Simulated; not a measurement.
# AlCo3: energy landscapes, part 2 of 2

Aim: for AlCo3, get the zone-centre phonons and freeze in mode 4 at growing amplitude.

DFT PBEsol, scalar-relativistic, plane waves, PAW. Earlier steps stand in the parts before.

## 5. At x = -0.200 Å

File input.yaml:

```yaml
crystal:
  lattice:
    - [3.5293179728, 0.0, 0.0]
    - [0.0, 3.5293179728, 0.0]
    - [0.0, 0.0, 3.5293179728]
  atoms:
    - { symbol: Al, position: [-0.0345718372, -0.0345718372, 0.0] }
    - { symbol: Co, position: [0.4811869585, 0.4811869585, 0.0], spin: 1.45 }
    - { symbol: Co, position: [0.4811869585, 0.0534541977, 0.5], spin: 1.45 }
    - { symbol: Co, position: [0.0534541977, 0.4811869585, 0.5], spin: 1.45 }
basis:
  ecutwfc: 420
kpoints:
  mp_grid: { grid: [14, 14, 14] }
hamiltonian:
  xc: pbesol
scf:
  occupations: { method: gaussian, width: 0.15 }
output:
  forces: true
  stress: true
  eigenvalues: true
  populations: true
magnetization:
  spin_polarized: true
```

Command:

```bash
> dft run input.yaml --threads 2 --pin off --max-ram 5120MiB --backend cpu --events-out ev --progress --plain --runs-dir out
```

Log:

```text
Warning: RAYON_NUM_THREADS=2 ignored (pool sized by the plan → 2); use --threads N
Engine: dft, aarch64-unknown-linux-gnu
Pseudopotentials: kind: paw
Pseudopotential: Al, paw, valence charge 3, recommended cutoff 420 eV (normal), Al.paw
Pseudopotential: Co, paw, valence charge 17, recommended cutoff 420 eV (normal), Co.paw
Functional definition: PBEsol
  exchange = pbesol_x
  correlation = pbesol_c
Crystal: 4 atoms, lattice volume = 43.961 Å³
Basis set: ecut = 420 eV, 847 PW (Γ), exchange–correlation on 48×48×48 points (8 copies of the dense FFT grid, shifted against one another)
Bands: 36, of which v1, the nominal top of the filled ones, is band 27 counted from 1 (26 counted from 0)
Symmetry: 4 space group operations
Space group: Amm2 (ITA 38), of the structure as read, at distance tolerance 3.5e-5 Å
Magnetic group: BNS 38.187 (UNI 285), of the structure as read, at distance tolerance 3.5e-5 Å
k-points: 456 of 2744 (time reversal used)
Non-local potential: Al, projectors of the file, l = 0: 2, l = 1: 2, l = 2: 1
Non-local potential: Co, projectors of the file, l = 0: 3, l = 1: 2, l = 2: 3, l = 3: 1
PAW form: soft (Blöchl's): semilocal exchange-correlation on the pseudo side does not see the compensation charge
PAW frozen core: Al, regenerated for the run's functional, and the local potential with it (the file was generated under x = pbe(κ = 0.804, μ = 0.2195149727645171), c = pbe(β = 0.06672455060314922))
PAW frozen core: Co, regenerated for the run's functional, and the local potential with it (the file was generated under x = pbe(κ = 0.804, μ = 0.2195149727645171), c = pbe(β = 0.06672455060314922))
PAW one-centre angular grid: Al, 110 points (default); XC on 64 Gauss nodes
PAW one-centre angular grid: Co, 590 points (default); XC on 64 Gauss nodes
Initial density: superposition of atomic densities (chi_scale 0.1, normalization cell)
Starting moments: Σ|m| = 4.35 μB on 3 of 4 sites
Initial wavefunctions: pseudopotential atomic-orbital guess
Functional: x = pbesol(κ = 0.804, μ = 0.12345679012345678), c = pbesol(β = 0.046)
SCF iter   1: F=—  HF=-15802.625858 eV  |F-HF|=—  |Δ(HF+E_count)|=         —  Δρ=8.18e-2 (↑5.82e-2 ↓8.18e-2)  dr2=4.80e0  dr2_m=1.25e-1  M=3.957 μB ∫|m|=4.190 μB  β_m=0.30  ethr=3.10e-3  ⟨swp⟩=5.4  Hψ=115745  notcnv=0  defer=70
Mixer restart at iter 1: flushing history
preconditioner: auto → Kerker (q_TF=auto, 2.823 Å⁻¹)  [metal: Δε(μ)=0.001 eV  Ē_g=7.708 eV  σ=0.150 eV  W_gap=0.00  n_scr=18 (ndim 8)  ℏωp=30.7 eV  f_vac=0.000  D(μ)=4.93/eV (n_scr^D=80)]
spin=Collinear: Kerker preconditioning applied to the charge; magnetization (m = ρ↑ − ρ↓) channel mixes plain (no charge-response kernel on spin).
SCF iter   2: F=—  HF=-15800.892246 eV  |F-HF|=—  |Δ(HF+E_count)|=    1.73e0  Δρ=2.80e-2 (↑1.77e-2 ↓2.80e-2)  dr2=4.40e-1  dr2_m=1.34e-1  M=4.047 μB ∫|m|=4.324 μB  β_m=0.33  ethr=3.10e-3  ⟨swp⟩=2.1  Hψ=57585  notcnv=0  defer=2184
SCF iter   3: F=—  HF=-15802.001008 eV  |F-HF|=—  |Δ(HF+E_count)|=    1.11e0  Δρ=1.98e-2 (↑1.98e-2 ↓1.36e-2)  dr2=4.27e-1  dr2_m=4.44e-2  M=3.972 μB ∫|m|=4.277 μB  β_m=0.63  ethr=8.15e-4  ⟨swp⟩=2.0  Hψ=38644  notcnv=0  defer=2184
SCF iter   4: F=—  HF=-15803.688582 eV  |F-HF|=—  |Δ(HF+E_count)|=    1.69e0  Δρ=1.85e-2 (↑1.59e-2 ↓1.85e-2)  dr2=5.60e-1  dr2_m=3.40e-3  M=3.797 μB ∫|m|=4.145 μB  β_m=0.71  ethr=7.91e-4  ⟨swp⟩=2.0  Hψ=51697  notcnv=0  defer=2185
SCF iter   5: F=—  HF=-15803.850941 eV  |F-HF|=—  |Δ(HF+E_count)|=   1.62e-1  Δρ=1.12e-2 (↑5.99e-3 ↓1.12e-2)  dr2=6.02e-2  dr2_m=3.43e-3  M=3.739 μB ∫|m|=4.088 μB  β_m=0.91  ethr=7.91e-4  ⟨swp⟩=2.0  Hψ=56814  notcnv=0  defer=2173
SCF iter   6: F=—  HF=-15803.839951 eV  |F-HF|=—  |Δ(HF+E_count)|=         —  Δρ=8.68e-3 (↑7.03e-3 ↓8.68e-3)  dr2=6.00e-2  dr2_m=4.15e-4  M=3.744 μB ∫|m|=4.103 μB  β_m=0.91  ethr=1.11e-4  ⟨swp⟩=2.0  Hψ=53970  notcnv=0  defer=2180
Mixer restart at iter 6: flushing history
SCF iter   7: F=—  HF=-15803.859897 eV  |F-HF|=—  |Δ(HF+E_count)|=   1.99e-2  Δρ=1.24e-2 (↑1.10e-2 ↓1.24e-2)  dr2=1.29e-1  dr2_m=9.07e-4  M=3.751 μB ∫|m|=4.113 μB  β_m=0.63  ethr=1.11e-4  ⟨swp⟩=2.0  Hψ=63525  notcnv=0  defer=2186  recentre
SCF iter   8: F=—  HF=-15803.837882 eV  |F-HF|=—  |Δ(HF+E_count)|=   2.20e-2  Δρ=3.55e-3 (↑2.48e-3 ↓3.55e-3)  dr2=9.78e-3  dr2_m=1.50e-4  M=3.750 μB ∫|m|=4.112 μB  β_m=0.65  ethr=1.11e-4  ⟨swp⟩=2.0  Hψ=68347  notcnv=0  defer=2193
SCF iter   9: F=—  HF=-15803.837141 eV  |F-HF|=—  |Δ(HF+E_count)|=   7.41e-4  Δρ=7.29e-4 (↑4.50e-4 ↓7.29e-4)  dr2=4.68e-4  dr2_m=1.34e-5  M=3.752 μB ∫|m|=4.115 μB  β_m=0.60  ethr=1.81e-5  ⟨swp⟩=2.2  Hψ=43962  notcnv=0  defer=2191
SCF iter  10: F=—  HF=-15803.837063 eV  |F-HF|=—  |Δ(HF+E_count)|=   7.80e-5  Δρ=5.24e-4 (↑5.24e-4 ↓3.99e-4)  dr2=1.38e-4  dr2_m=2.02e-6  M=3.752 μB ∫|m|=4.116 μB  β_m=0.69  ethr=8.67e-7  ⟨swp⟩=2.2  Hψ=58183  notcnv=0  defer=2191
SCF iter  11: F=—  HF=-15803.837079 eV  |F-HF|=—  |Δ(HF+E_count)|=   1.59e-5  Δρ=2.34e-4 (↑2.34e-4 ↓1.71e-4)  dr2=2.59e-5  dr2_m=8.92e-7  M=3.752 μB ∫|m|=4.115 μB  β_m=0.84  ethr=2.56e-7  ⟨swp⟩=2.3  Hψ=46526  notcnv=0  defer=2191
SCF iter  12: F=—  HF=-15803.837081 eV  |F-HF|=—  |Δ(HF+E_count)|=   2.13e-6  Δρ=5.14e-5 (↑5.14e-5 ↓4.84e-5)  dr2=1.67e-6  dr2_m=1.90e-7  M=3.752 μB ∫|m|=4.115 μB  β_m=0.78  ethr=4.80e-8  ⟨swp⟩=2.0  Hψ=56518  notcnv=0  defer=2191
SCF iter  13: F=—  HF=-15803.837081 eV  |F-HF|=—  |Δ(HF+E_count)|=   9.62e-9  Δρ=4.42e-5 (↑1.58e-5 ↓4.42e-5)  dr2=1.18e-6  dr2_m=9.54e-8  M=3.752 μB ∫|m|=4.115 μB  β_m=0.89  ethr=3.09e-9  ⟨swp⟩=2.0  Hψ=45954  notcnv=0  defer=2191
SCF iter  14: F=—  HF=-15803.837081 eV  |F-HF|=—  |Δ(HF+E_count)|=   2.04e-8  Δρ=6.55e-6 (↑3.19e-6 ↓6.55e-6)  dr2=3.84e-8  dr2_m=1.52e-9  M=3.752 μB ∫|m|=4.115 μB  β_m=0.95  ethr=2.18e-9  ⟨swp⟩=1.9  Hψ=38071  notcnv=0  defer=2191
SCF iter  15: F=—  HF=-15803.837081 eV  |F-HF|=—  |Δ(HF+E_count)|=   4.20e-9  Δρ=4.16e-6 (↑1.17e-6 ↓4.16e-6)  dr2=5.98e-9  dr2_m=1.36e-9  M=3.752 μB ∫|m|=4.115 μB  β_m=0.97  ethr=7.10e-11  ⟨swp⟩=2.1  Hψ=43016  notcnv=0  defer=2191
SCF iter  16: F=-15803.837081 eV  HF=-15803.837081 eV  |F-HF|=2.71e-8  |Δ(HF+E_count)|=   2.10e-9  Δρ=7.51e-6 (↑1.61e-6 ↓7.51e-6)  dr2=3.10e-8  dr2_m=3.56e-9  M=3.752 μB ∫|m|=4.115 μB  ethr=1.11e-11  ⟨swp⟩=7.1  Hψ=123359  notcnv=0
SCF 1 converged in 16 iterations: F = -15803.837081 eV  dr2 = 3.10e-8
SCF converged after 16 iterations
Magnetization: 3.7516 μB (28.8758 up, 25.1242 down)
Absolute magnetization: 4.1154 μB (∫|ρ↑−ρ↓|, with the PAW one-centre terms)
Spin contamination: 0.0579 ħ² per cell (⟨S²⟩ above its minimum at these occupations)
Per-site moments (μB) at R_I (Å): [(-0.05167893293427201, 0.9969915545688498), (1.2400368291681922, 0.9579355224402603), (1.305252186322137, 0.8806477977157509), (1.3052521863221354, 0.8806477977157509)]
Free energy (F): -15803.837081 eV
Harris-Foulkes:  -15803.837081 eV  (|F-HF|=2.71e-8)
Internal energy: -15803.778362 eV  (E = F + TS)
E sigma→0 (E₀):  -15803.807722 eV
Entropy (-TS):   -0.058718 eV (-14.680 meV/atom)
Fermi energy:    16.715486 eV
--- Per-component energies (eV) ---
  E_band       = -793.372813
  E_kinetic    = 1396.795745
  E_local      = -10079.132562  (includes V_loc(G=0)·N_el)
  E_nonlocal   = 1381.607366
  E_hartree    = 4314.158227
  E_xc         = -516.261516
  E_vxc        = -647.434377  (∫ρ·V_xc dr)
  E_paw        = -4907.143502  (= ΣΔE_a)
  E_vpaw       = -1473.524295  (= ΣTr[D̂ρ^β])
  E_aug_tail   = 0.000146  (compensation charges beyond the density's cutoff)
  E_ewald      = -7394.386663
  E_core_change = 0.584397  (= ΣΔE_core)
  E_smearing   = -0.058718  (= −TS)
  E_closure    = 0.000000  (closes the sum)
  Σ components = -15803.837081   (vs F -15803.837081, Δ=0.00e0)
--- Forces (eV/Å), atoms counted from 1 ---
  atom   1  Al     0.35200737     0.35200737     0.00000000
  atom   2  Co     0.68691148     0.68691148     0.00000000
  atom   3  Co     0.95133583    -1.99028679     0.00000000
  atom   4  Co    -1.99028679     0.95133583     0.00000000
  max |Σ_I F_I| component: 3.21e-5 eV/Å
--- Stress (GPa, compression-positive) ---
        6.660183      -5.179148       0.000000
       -5.179148       6.660183       0.000000
        0.000000       0.000000       8.513159
  P = ⅓ Tr σ = 7.2778 GPa (72.778 kbar)
--- Band table (eV; the first three rows and the last of 912) ---
  k-point 0 ↑: bands = ["-78.8113", "-78.7281", "-78.5874", "-42.4693", "-42.3000", "-42.2538", "-42.1170", "-42.1098", "-42.0510", "-41.9940", "-41.9660", "-41.9115", "6.4208", "11.3191", "12.3296", "12.4122", "12.5087", "12.7366", "12.7921", "14.8215", "14.9866", "15.0722", "15.2752", "15.4663", "16.2919", "16.3800", "16.4128", "16.5516", "17.4772", "17.7598", "18.0123", "23.1564", "23.2600", "24.0419", "29.0305", "29.3440"]
  k-point 1 ↑: bands = ["-78.8110", "-78.7282", "-78.5877", "-42.4698", "-42.2968", "-42.2529", "-42.1177", "-42.1111", "-42.0508", "-41.9974", "-41.9651", "-41.9114", "6.4853", "11.3456", "12.2991", "12.4496", "12.5226", "12.7483", "12.8131", "14.7645", "15.0020", "15.0038", "15.3077", "15.3840", "16.2353", "16.3174", "16.3777", "16.5051", "17.1932", "17.9449", "18.1956", "23.1673", "23.3849", "24.3302", "28.7860", "28.9690"]
  k-point 2 ↑: bands = ["-78.8102", "-78.7281", "-78.5885", "-42.4711", "-42.2874", "-42.2503", "-42.1199", "-42.1148", "-42.0503", "-42.0060", "-41.9633", "-41.9111", "6.6775", "11.4164", "12.2048", "12.5565", "12.5569", "12.7810", "12.8772", "14.6450", "14.8560", "14.9861", "15.1868", "15.3505", "16.0528", "16.1797", "16.2851", "16.4702", "16.5594", "18.3938", "18.6431", "23.1970", "23.5286", "25.2307", "27.9729", "28.0157"]
  k-point 455 ↓: bands = ["-77.2111", "-77.1635", "-77.1159", "-40.9556", "-40.7609", "-40.7607", "-40.7280", "-40.5095", "-40.5035", "-40.4722", "-40.4708", "-40.4694", "10.8293", "12.7422", "12.7685", "13.0190", "14.2456", "14.4175", "14.4554", "15.1087", "15.4187", "15.5471", "15.8060", "16.1787", "16.4409", "16.5302", "16.6656", "16.8392", "17.7281", "17.7325", "17.8933", "20.8059", "21.5725", "21.6024", "21.6137", "34.4162"]
--- Löwdin populations: 4 sites ---
  site symbol       q [e]    m [muB]
     0     Al      3.5838    -0.1292
     1     Co     16.6358     1.2573
     2     Co     16.6175     1.3398
     3     Co     16.6175     1.3398
  spilling = 0.010101 (of n_electrons = 54.000000)
```

It took 2.9 min on 2 threads of Arm Neoverse V1, shared host; peak memory 1.4 GiB.

Site by site:

```tsv
atom	moment in the atom's sphere (μB)	Löwdin electrons
Al1	-0.05	3.58
Co2	1.24	16.64
Co3	1.31	16.62
Co4	1.31	16.62
```

The Löwdin counts miss 0.55 of the 54 electrons, which the atomic orbitals do not span, so they are no charges.

## 6. x = 0.150 Å

File input.yaml:

```yaml
crystal:
  lattice:
    - [3.5293179728, 0.0, 0.0]
    - [0.0, 3.5293179728, 0.0]
    - [0.0, 0.0, 3.5293179728]
  atoms:
    - { symbol: Al, position: [0.0259288779, 0.0259288779, 0.0] }
    - { symbol: Co, position: [0.5141097811, 0.5141097811, 0.0], spin: 1.45 }
    - { symbol: Co, position: [0.5141097811, -0.0400906483, 0.5], spin: 1.45 }
    - { symbol: Co, position: [-0.0400906483, 0.5141097811, 0.5], spin: 1.45 }
basis:
  ecutwfc: 420
kpoints:
  mp_grid: { grid: [14, 14, 14] }
hamiltonian:
  xc: pbesol
scf:
  occupations: { method: gaussian, width: 0.15 }
output:
  forces: true
  stress: true
  eigenvalues: true
  populations: true
magnetization:
  spin_polarized: true
```

Command:

```bash
> dft run input.yaml --threads 2 --pin off --max-ram 5120MiB --backend cpu --events-out ev --progress --plain --runs-dir out
```

Log (excerpt; [...] marks lines left out):

```text
Warning: RAYON_NUM_THREADS=2 ignored (pool sized by the plan → 2); use --threads N
[...]
[... 4 set-up lines as earlier in the session ...]
[...]
Crystal: 4 atoms, lattice volume = 43.961 Å³
Basis set: ecut = 420 eV, 847 PW (Γ), exchange–correlation on 48×48×48 points (8 copies of the dense FFT grid, shifted against one another)
Bands: 36, of which v1, the nominal top of the filled ones, is band 27 counted from 1 (26 counted from 0)
[... 2 set-up lines as earlier in the session ...]
Magnetic group: BNS 38.187 (UNI 285), of the structure as read, at distance tolerance 3.5e-5 Å
k-points: 456 of 2744 (time reversal used)
[...]
Free energy (F): -15804.047631 eV
[...]
E sigma→0 (E₀):  -15804.015265 eV
Entropy (-TS):   -0.064733 eV (-16.183 meV/atom)
Fermi energy:    16.681592 eV
[...]
--- Forces (eV/Å), atoms counted from 1 ---
  atom   1  Al    -0.26206627    -0.26206627     0.00000000
  atom   2  Co    -0.43592971    -0.43592971     0.00000000
  atom   3  Co    -0.52579691     1.22380484     0.00000000
  atom   4  Co     1.22380484    -0.52579691     0.00000000
[...]
--- Stress (GPa, compression-positive) ---
        3.618393      -2.686213       0.000000
       -2.686213       3.618393       0.000000
        0.000000       0.000000       4.613487
  P = ⅓ Tr σ = 3.9501 GPa (39.501 kbar)
--- Band table (eV; the first three rows and the last of 912) ---
[...]
--- Löwdin populations: 4 sites ---
  site symbol       q [e]    m [muB]
     0     Al      3.5803    -0.1256
     1     Co     16.6298     1.2844
     2     Co     16.6199     1.3303
     3     Co     16.6199     1.3303
  spilling = 0.010187 (of n_electrons = 54.000000)
```

Wall time 2.8 min (2 threads of Arm Neoverse V1, shared host); peak memory 1.4 GiB.

## 7. Point x = -0.100 Å

File input.yaml:

```yaml
crystal:
  lattice:
    - [3.5293179728, 0.0, 0.0]
    - [0.0, 3.5293179728, 0.0]
    - [0.0, 0.0, 3.5293179728]
  atoms:
    - { symbol: Al, position: [-0.0172859186, -0.0172859186, 0.0] }
    - { symbol: Co, position: [0.4905934792, 0.4905934792, 0.0], spin: 1.45 }
    - { symbol: Co, position: [0.4905934792, 0.0267270989, 0.5], spin: 1.45 }
    - { symbol: Co, position: [0.0267270989, 0.4905934792, 0.5], spin: 1.45 }
basis:
  ecutwfc: 420
kpoints:
  mp_grid: { grid: [14, 14, 14] }
hamiltonian:
  xc: pbesol
scf:
  occupations: { method: gaussian, width: 0.15 }
output:
  forces: true
  stress: true
  eigenvalues: true
  populations: true
magnetization:
  spin_polarized: true
```

Command:

```bash
> dft run input.yaml --threads 2 --pin off --max-ram 5120MiB --backend cpu --events-out ev --progress --plain --runs-dir out
```

Log (excerpt; [...] marks lines left out):

```text
Warning: RAYON_NUM_THREADS=2 ignored (pool sized by the plan → 2); use --threads N
[...]
[... 4 set-up lines as earlier in the session ...]
[...]
Crystal: 4 atoms, lattice volume = 43.961 Å³
Basis set: ecut = 420 eV, 847 PW (Γ), exchange–correlation on 48×48×48 points (8 copies of the dense FFT grid, shifted against one another)
Bands: 36, of which v1, the nominal top of the filled ones, is band 27 counted from 1 (26 counted from 0)
[... 2 set-up lines as earlier in the session ...]
Magnetic group: BNS 38.187 (UNI 285), of the structure as read, at distance tolerance 3.5e-5 Å
k-points: 456 of 2744 (time reversal used)
[...]
Free energy (F): -15804.173864 eV
[...]
E sigma→0 (E₀):  -15804.139172 eV
Entropy (-TS):   -0.069383 eV (-17.346 meV/atom)
Fermi energy:    16.657466 eV
[...]
--- Forces (eV/Å), atoms counted from 1 ---
  atom   1  Al     0.17516093     0.17516093     0.00000000
  atom   2  Co     0.24715442     0.24715442     0.00000000
  atom   3  Co     0.27071167    -0.69303010     0.00000000
  atom   4  Co    -0.69303010     0.27071167     0.00000000
[...]
--- Stress (GPa, compression-positive) ---
        1.567244      -1.116883       0.000000
       -1.116883       1.567244       0.000000
        0.000000       0.000000       1.982777
  P = ⅓ Tr σ = 1.7058 GPa (17.058 kbar)
--- Band table (eV; the first three rows and the last of 912) ---
[...]
--- Löwdin populations: 4 sites ---
  site symbol       q [e]    m [muB]
     0     Al      3.5760    -0.1197
     1     Co     16.6265     1.3006
     2     Co     16.6223     1.3211
     3     Co     16.6223     1.3211
  spilling = 0.010240 (of n_electrons = 54.000000)
```

It took 2.9 min on 2 threads of Arm Neoverse V1, shared host; peak memory 1.4 GiB.

## 8. All points together

The scan, with free energies counted from the undisturbed cell:

```tsv
x (Å)	ΔE (meV/cell)	force along the mode (eV/Å)	pressure (GPa)	moment (μB/cell)
-0.200	424.2	5.272	7.3	3.75
-0.100	87.4	1.865	1.7	3.78
0.000	0.0	0.000	0.0	3.78
0.150	213.7	-3.267	4.0	3.77
```

## 9. What came out

What follows sums up all 2 parts.

```
                                                               quantity                  value
                                                                  modes  12 from 0 to 359 cm⁻¹
                   harmonic wavenumber of the mode (freezing in a mode)               172 cm⁻¹
the same from the force at an amplitude of 0.100 Å (freezing in a mode)               183 cm⁻¹
```

**Reading.** Normal modes: the cell is stable against its own zone-centre modes, which says nothing of other wave vectors. Freezing in a mode: the force at the smallest amplitude gives 183 cm⁻¹ against 172 cm⁻¹ from the phonon run, so the curve is close to a parabola there. No sampled point lies below the undisturbed cell.
